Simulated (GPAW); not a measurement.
Runs of GPAW 26.7.0 on Ti4H2Se8O. The cell holds a slab with vacuum, 15 atoms: a = 7.072 Å, b = 7.072 Å, c = 22.631 Å, α = 90.00°, β = 90.00°, γ = 120.00°. 

```csv
task,level,cell,series job,gap on the mesh (eV),largest force (eV/Å),work function (eV)
adsorb,PBE+D3,"H2O (upright) over a top site of the (0 0 1) slab of TiSe2, cut from the database cell, not relaxed",-,none,1.11,5.42
adsorb,PBE,"H2O (upright) over a top site of the (0 0 1) slab of TiSe2, cut from the database cell, not relaxed",-,none,(a),5.42
adsorb,PBE+D3(BJ)+ATM,"H2O (upright) over a top site of the (0 0 1) slab of TiSe2, cut from the database cell, not relaxed",-,none,1.10,5.42
adsorb,PBE+D4,"H2O (upright) over a top site of the (0 0 1) slab of TiSe2, cut from the database cell, not relaxed",-,none,1.09,5.42
adsorb,PBE+D3(BJ),"H2O (upright) over a top site of the (0 0 1) slab of TiSe2, cut from the database cell, not relaxed",-,none,1.10,5.42
```

Alike in all rows: potentials or basis GPAW PAW data sets (gpaw-data 1.2.1), pw; no spin polarisation; k mesh 3 × 3 × 1; cutoff (eV) 600; smearing fermi-dirac 0.05 eV.

Q: Estimate the missing entries.

A: (a) 1.13.

Caveats: these data sets are soft for forces on short bonds; semilocal functionals often make such compounds metallic where correlation or magnetic order opens a gap, which also shifts bond lengths.

A k mesh can miss the band edges, and the runs leave out spin-orbit coupling on Se.

A gap of «none» marks a metal or a gap under the smearing width.

Not every run made on this cell is shown here.

Time and hardware: 5 timed runs behind this took 13 min of wall time each, on one thread of Arm Neoverse V2. The hosts were shared, so the times are rough.
